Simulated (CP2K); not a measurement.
## GaGe under changes of volume

One of the cells (24.335 Å³/atom); the others are scaled copies at fixed shape and fractional positions:

```xyz
2
Lattice="4.0982 0.0000 0.0000 2.0491 3.5491 0.0000 2.0491 1.1830 3.3461" Properties=species:S:1:pos:R:3 pbc="T T T"
Ge    0.0000    0.0000    0.0000
Ga    2.0491    1.1830    0.8365
```

The cell comes from a database or a generator and needn't be the stable form of this composition.

* Program: CP2K 2026.2
* Functional: PBEsol
* Potentials or basis: POTENTIAL_UZH Ge GTH-PBE-q4, Ga GTH-PBE-q13; TZVP-MOLOPT-PBE-GTH basis
* Density cutoff: 6123 eV
* k mesh: 8 × 8 × 8
* Occupations: fermi-dirac, width 0.01 eV
* Spin: no spin polarisation

```csv
volume (Å³/atom),energy over the lowest point (meV/atom),pressure (GPa)
22.875,6.64,2.4
23.361,1.45,1.1
23.848,0.00,-0.1
24.335,1.86,-1.1
24.821,6.66,-2.0
25.308,?,?
25.795,23.77,-3.5
```

What does the run at 25.308 Å³/atom give?

Energy over the lowest point 14.07 meV/atom; pressure -2.8 GPa.

Worked out: A Birch-Murnaghan fit of order 3 (a polynomial in V^(-2/3)) to the other rows has its minimum at 23.81 Å³/atom with B0 = V·E''(V) = 54 GPa and B' = 5.0. It gives 14.06 meV/atom at 25.308 Å³/atom, against the run's 14.07, and -dE/dV = -2.8 GPa, against -2.8.

Energies are extrapolated to zero smearing.

Caveats: the potentials were made for another functional, which shifts forces and pressure; the basis of atomic orbitals isn't converged, which shifts pressures, moduli and gaps; the run breaks the cell's symmetry a little (some runs).

Time and hardware: 7 timed runs behind this (PBEsol single point; inputs of 2 atoms) took 22 to 32 s of wall time each (median 24 s), on one thread of Intel Xeon 6975P-C (Granite Rapids). Launch command: `OMP_NUM_THREADS=1 cp2k.psmp -i gage_eos.inp -o gage_eos.out`. The hosts were shared, so the times are rough.
